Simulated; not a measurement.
# TiCO (quintet): correlated methods under varied settings at a displaced geometry (v2)

Aim: run TiCO (quintet) at one geometry under a spread of methods and options, and see what each costs and gives.

Program: an electronic-structure code, Gaussian basis. Level of theory: the settings change from run to run. These are calculated values, not measurements.

27 further runs of the same task are left out: 15 that didn't finish, 12 set aside as unsound or not needed.

## 1. The system

The geometry is a PBE0/def2-TZVP stationary point (not a proven minimum) with its atoms shifted at random (size 0.100 Å).

3 atoms, charge 0, spin multiplicity 5.

Atoms are counted from 1 here; the program's logs count them from 0.

Bond lengths: Ti1–C2 2.019 Å, C2–O3 1.161 Å. Angles: Ti1–C2–O3 171.3°.

## 2. HF/6-31G

Contents of in.yaml:

```yaml
crystal:
  periodic: [false, false, false]
  atoms:
    - {symbol: Ti, position_ang: [0.084376, 0.005225, 1.727598]}
    - {symbol: C, position_ang: [-0.080498, 0.013599, -0.284609]}
    - {symbol: O, position_ang: [-0.003878, -0.018825, -1.442989]}
basis:
  gaussian: {orbitals: 6-31G}
magnetization: {spin_polarized: true, initial_magnetization: 4}
hamiltonian: {xc: hf, pseudopotentials: {relativity: none}}
accuracy: high
output: {forces: true, orbitals: {seedname: orbitals}}
```

On the command line:

```
> dft run in.yaml --threads 1 --pin off --events-out ev --progress --plain --max-ram 2393MiB
```

The log of the run (excerpt; [...] marks lines left out):

```text
Functional definition: HF
  name "HF"
  cite "Fock, Z. Phys. 61, 126 (1930) doi:10.1007/BF01340294"
  parent pbe
[...]
1025 factors; integrals over basis functions are off by at most 3.3e-9 eV
[...]
mean field -26149.76396370 eV, -960.9861007195 hartree, gradient 1.7e-8 eV, S^2 6.011234; 8 other end points of the search recorded, 0 dependent functions left out
[...]
reference -26149.76396370 eV, -960.9861007195 hartree; 20, 16 occupied and 27, 31 virtual orbitals, 1025 factors
Total energy: -26149.76396370 eV, -960.9861007195 hartree
Atom 0 at     0.084376     0.005225     1.727598 Å, force     0.031117     0.015114     1.604647 eV/Å
Atom 1 at    -0.080498     0.013599    -0.284609 Å, force     0.060790    -0.018084    -0.358393 eV/Å
Atom 2 at    -0.003878    -0.018825    -1.442989 Å, force    -0.091907     0.002970    -1.246255 eV/Å
Dipole moment:    -0.010375     0.010786     0.626101 e Å
```

It took 14 s on 1 thread of Arm Neoverse V2, shared host.

From the report: ⟨S²⟩ of the determinant 6.011 (pure quintet: 6.00).

## 3. BCCD(T)/def2-SVP

Contents of in.yaml:

```yaml
crystal:
  periodic: [false, false, false]
  atoms:
    - {symbol: Ti, position_ang: [0.084376, 0.005225, 1.727598]}
    - {symbol: C, position_ang: [-0.080498, 0.013599, -0.284609]}
    - {symbol: O, position_ang: [-0.003878, -0.018825, -1.442989]}
basis:
  gaussian: {orbitals: def2-SVP}
magnetization: {spin_polarized: false, initial_magnetization: 4}
hamiltonian: {xc: {name: PBE0}}
correlation: {method: bccd_t, electrons: outside_noble_gas}
scf: {lower_state_search: light}
```

Launched as before.

The log of the run (excerpt; [...] marks lines left out):

```text
Functional definition: PBE0
  name "PBE0"
  cite "Adamo & Barone, J. Chem. Phys. 110, 6158 (1999) doi:10.1063/1.478522"
  cite "Perdew, Burke & Ernzerhof, Phys. Rev. Lett. 77, 3865 (1996) doi:10.1103/PhysRevLett.77.3865"
  parent pbe
[...]
622 factors; integrals over basis functions are off by at most 1.3e-3 eV
[...]
mean field -26182.07587953 eV, -962.1735417243 hartree, gradient 2.7e-11 eV, S^2 6.000000; 7 other end points of the search recorded, 0 dependent functions left out
[...]
11 core orbitals not correlated: weight in the atoms' cores, before any rotation towards them, 0.998 or more for the frozen orbitals, at most 0.001 for the correlated occupied ones
reference -26146.63340605 eV, -960.8710548478 hartree; 9, 5 occupied and 39, 43 virtual orbitals, 622 factors
second order -10.27393042 eV of doubles, -0.42165744 eV of singles
cycle   1  -9.72958415 eV  change    9.5e-1 eV  update   1.4e-1
[...]
cycle  19  -10.33753313 eV  change    1.5e-5 eV  update   1.7e-5
perturbative correction -0.52917004 eV, -0.0194466403 hartree
Total energy: -26157.50010922 eV, -961.2703988236 hartree
```

Run time: 2 min. Hardware: 1 thread of Arm Neoverse V2, shared host.

From the report: correlation -10.8667 eV; largest double amplitude 0.12.

## 4. NEVPT2(6,5)/STO-3G

Contents of in.yaml:

```yaml
crystal:
  periodic: [false, false, false]
  atoms:
    - {symbol: Ti, position_ang: [0.084376, 0.005225, 1.727598]}
    - {symbol: C, position_ang: [-0.080498, 0.013599, -0.284609]}
    - {symbol: O, position_ang: [-0.003878, -0.018825, -1.442989]}
basis:
  gaussian: {orbitals: STO-3G}
magnetization: {spin_polarized: false, initial_magnetization: 4}
correlation: {method: sc_nevpt2, electrons: valence, active_space: {window: {electrons: 6, orbitals: 5}, states: [{multiplicity: 5, weights: [1, 1, 0.5]}]}}
```

Same command.

The log of the run (excerpt; [...] marks lines left out):

```text
Functional definition: HF
  name "HF"
  cite "Fock, Z. Phys. 61, 126 (1930) doi:10.1007/BF01340294"
  parent pbe
[...]
542 factors; integrals over basis functions are off by at most 4.9e-8 eV
[...]
mean field -25872.67617441 eV, -950.8033122799 hartree, gradient 1.8e-6 eV, S^2 6.000000; 27 other end points of the search recorded, 0 dependent functions left out
reference -25872.67617441 eV, -950.8033122799 hartree; 20, 16 occupied and 8, 12 virtual orbitals, 542 factors
state -25870.68450022 eV, -950.7301196034 hartree
state -25867.31353891 eV, -950.6062390603 hartree
state -25865.62950631 eV, -950.5443520036 hartree
state -25870.68450022 eV, -950.7301196034 hartree; corrected -25876.61172978 eV, -950.9479412720 hartree
state -25867.31353891 eV, -950.6062390603 hartree; corrected -25872.13394139 eV, -950.7833855838 hartree
state -25865.62950631 eV, -950.5443520036 hartree; corrected -25869.61596835 eV, -950.6908517812 hartree
Total energy: -25873.42146214 eV, -950.8307010986 hartree
```

Run time: 17 s. Hardware: 1 thread of Arm Neoverse V2, shared host.

From the report: 4 determinants; active occupations (of the averaged states) 1.40, 1.40, 1.20, 1.00, 1.00.

## 5. BCCD on UHF/def2-SVP

Contents of in.yaml:

```yaml
crystal:
  periodic: [false, false, false]
  atoms:
    - {symbol: Ti, position_ang: [0.084376, 0.005225, 1.727598]}
    - {symbol: C, position_ang: [-0.080498, 0.013599, -0.284609]}
    - {symbol: O, position_ang: [-0.003878, -0.018825, -1.442989]}
basis:
  gaussian: {orbitals: def2-SVP}
magnetization: {spin_polarized: true, initial_magnetization: 4}
correlation: {method: bccd, electrons: outside_noble_gas}
accuracy: high
```

Same command.

The log of the run (excerpt; [...] marks lines left out):

```text
Functional definition: HF
  name "HF"
  cite "Fock, Z. Phys. 61, 126 (1930) doi:10.1007/BF01340294"
  parent pbe
[...]
1228 factors; integrals over basis functions are off by at most 4.3e-9 eV
[...]
mean field -26147.75787696 eV, -960.9123783913 hartree, gradient 2.9e-8 eV, S^2 6.013026; 49 other end points of the search recorded, 0 dependent functions left out
determinant -26147.75787696 eV, -960.9123783913 hartree, with singles and doubles -26156.98768585 eV, -961.2515676119 hartree
determinant -26147.75075522 eV, -960.9121166724 hartree, with singles and doubles -26156.98354620 eV, -961.2514154825 hartree
determinant -26147.65466648 eV, -960.9085854761 hartree, with singles and doubles -26157.00088861 eV, -961.2520528044 hartree
determinant -26147.64303497 eV, -960.9081580261 hartree, with singles and doubles -26157.01485966 eV, -961.2525662309 hartree
[...]
determinant -26147.65466648 eV, -960.9085854761 hartree, with singles and doubles -26157.05983343 eV, -961.2542189868 hartree
determinant -26147.64303497 eV, -960.9081580261 hartree, with singles and doubles -26157.06319785 eV, -961.2543426266 hartree
determinant -26147.41688269 eV, -960.8998470830 hartree, with singles and doubles -26157.11664952 eV, -961.2563069392 hartree
11 core orbitals not correlated: weight in the atoms' cores, before any rotation towards them, 0.998 or more for the frozen orbitals, at most 0.002 for the correlated occupied ones
reference -26147.41688269 eV, -960.8998470830 hartree; 9, 5 occupied and 39, 43 virtual orbitals, 1228 factors
second order -9.22913770 eV of doubles, -0.00000000 eV of singles
cycle   1  -9.62826157 eV  change    7.2e-2 eV  update   2.5e-2
[...]
cycle  42  -9.63582923 eV  change  -4.6e-10 eV  update   1.1e-9
WARN: the results are in doubt because among natural orbitals full CI differs from the method by -0.155 eV
Total energy: -26157.05271191 eV, -961.2539572757 hartree
In doubt: among natural orbitals full CI differs from the method by -0.155 eV
```

It took 3.1 min on 1 thread of Arm Neoverse V2, shared host; peak memory 0.31 GiB.

From the report: ⟨S²⟩ of the determinant 6.022 (pure quintet: 6.00); correlation -9.6358 eV; largest double amplitude 0.12. Mind the lines of doubt at the end of the log.

## 6. HF/def2-SVP

Changes to in.yaml since step 5:

```diff
@@ -7,5 +7,5 @@
 basis:
-  gaussian: {orbitals: def2-SVP}
+  gaussian: {orbitals: def2-SVP, point_charges: [{charge: 0.50, position_ang: [3.613, 0.331, 0.938]}]}
 magnetization: {spin_polarized: true, initial_magnetization: 4}
-correlation: {method: bccd, electrons: outside_noble_gas}
-accuracy: high
+hamiltonian: {xc: hf}
+output: {forces: true, orbitals: {seedname: orbitals}}
```

Same command.

The log of the run (excerpt; [...] marks lines left out):

```text
Functional definition: HF
  name "HF"
  cite "Fock, Z. Phys. 61, 126 (1930) doi:10.1007/BF01340294"
  parent pbe
[...]
622 factors; integrals over basis functions are off by at most 1.3e-3 eV
[...]
mean field -26147.77412469 eV, -960.9129754844 hartree, gradient 6.3e-6 eV, S^2 6.015021; 8 other end points of the search recorded, 0 dependent functions left out
[...]
reference -26147.77412469 eV, -960.9129754844 hartree; 20, 16 occupied and 39, 43 virtual orbitals, 622 factors
Total energy: -26147.77412469 eV, -960.9129754844 hartree
Atom 0 at     0.084376     0.005225     1.727598 Å, force    -0.022383     0.005775     1.868696 eV/Å
Atom 1 at    -0.080498     0.013599    -0.284609 Å, force     0.457959    -0.108129    -4.437242 eV/Å
Atom 2 at    -0.003878    -0.018825    -1.442989 Å, force    -0.382941     0.105919     2.615742 eV/Å
Dipole moment:    -0.308217    -0.018951     0.683183 e Å
```

Wall time 8.5 s (1 thread of Arm Neoverse V2, shared host).

From the report: ⟨S²⟩ of the determinant 6.015 (pure quintet: 6.00).

## 7. CCSD(T) on ROHF/def2-SVP

Contents of in.yaml:

```yaml
crystal:
  periodic: [false, false, false]
  atoms:
    - {symbol: Ti, position_ang: [0.084376, 0.005225, 1.727598]}
    - {symbol: C, position_ang: [-0.080498, 0.013599, -0.284609]}
    - {symbol: O, position_ang: [-0.003878, -0.018825, -1.442989]}
basis:
  gaussian: {orbitals: def2-SVP, point_charges: [{charge: -1.00, position_ang: [4.074, -0.701, -0.176]}]}
magnetization: {spin_polarized: false, initial_magnetization: 4}
correlation: {method: ccsd_t, electrons: valence}
accuracy: high
```

The command is unchanged.

The log of the run (excerpt; [...] marks lines left out):

```text
Functional definition: HF
  name "HF"
  cite "Fock, Z. Phys. 61, 126 (1930) doi:10.1007/BF01340294"
  parent pbe
[...]
1227 factors; integrals over basis functions are off by at most 4.4e-9 eV
[...]
mean field -26147.85318320 eV, -960.9158808313 hartree, gradient 2.2e-8 eV, S^2 6.000000; 26 other end points of the search recorded, 0 dependent functions left out
[...]
determinant -26147.85318320 eV, -960.9158808313 hartree, with singles and doubles -26161.43604150 eV, -961.4150416668 hartree
determinant -26147.73429126 eV, -960.9115116329 hartree, with singles and doubles -26161.43267117 eV, -961.4149178097 hartree
determinant -26147.52000774 eV, -960.9036368588 hartree, with singles and doubles -26161.51956616 eV, -961.4181111414 hartree
determinant -26147.26950230 eV, -960.8944309535 hartree, with singles and doubles -26160.70060661 eV, -961.3880149333 hartree
[...]
determinant -26147.85318320 eV, -960.9158808313 hartree, with singles and doubles -26161.48729982 eV, -961.4169253754 hartree
determinant -26147.73429126 eV, -960.9115116329 hartree, with singles and doubles -26161.48946634 eV, -961.4170049934 hartree
determinant -26147.52000774 eV, -960.9036368588 hartree, with singles and doubles -26161.52934636 eV, -961.4184705574 hartree
[...]
7 core orbitals not correlated: weight in the atoms' cores, before any rotation towards them, 1.000 or more for the frozen orbitals, at most 0.000 for the correlated occupied ones
reference -26147.52000774 eV, -960.9036368588 hartree; 13, 9 occupied and 39, 43 virtual orbitals, 1227 factors
second order -13.32584864 eV of doubles, -0.06686433 eV of singles
cycle   1  -14.00934400 eV  change   -5.4e-6 eV  update   8.1e-6
[...]
cycle  60  -14.00934412 eV  change   7.7e-10 eV  update   1.8e-9
perturbative correction -0.58329754 eV, -0.0214357893 hartree
Total energy: -26162.11264940 eV, -961.4399065485 hartree
```

Wall time 2 min (1 thread of Arm Neoverse V2, shared host); peak memory 0.35 GiB.

From the report: correlation -14.5926 eV; T1 0.034; largest double amplitude 0.11.

## 8. The runs in one table

 † marks a result that the program doubts.

```tsv
level	correlated	functions	energy (eV)	time
HF/6-31G		47	-26149.7640	14 s
BCCD(T)/def2-SVP (on PBE0 orbitals)	outside noble gas	59	-26157.5001	2 min
NEVPT2(6,5)/STO-3G (mean of several states)	valence	28	-25873.4215	17 s
BCCD on UHF/def2-SVP †	outside noble gas	59	-26157.0527	3.1 min
HF/def2-SVP (beside a point charge)		59	-26147.7741	8.5 s
CCSD(T) on ROHF/def2-SVP (beside a point charge)	valence	59	-26162.1126	2 min
```

## 9. What came out

| quantity | value |
| --- | --- |
| runs | 6 |
| quickest | HF/def2-SVP (beside a point charge), 8.5 s |
| slowest | BCCD on UHF/def2-SVP †, 3.1 min |

Total energies in different bases, with other cores or another treatment of relativity can't be set against each other. BCCD on UHF/def2-SVP † took 22 times as long as HF/def2-SVP (beside a point charge); the jobs differ in more than the method.
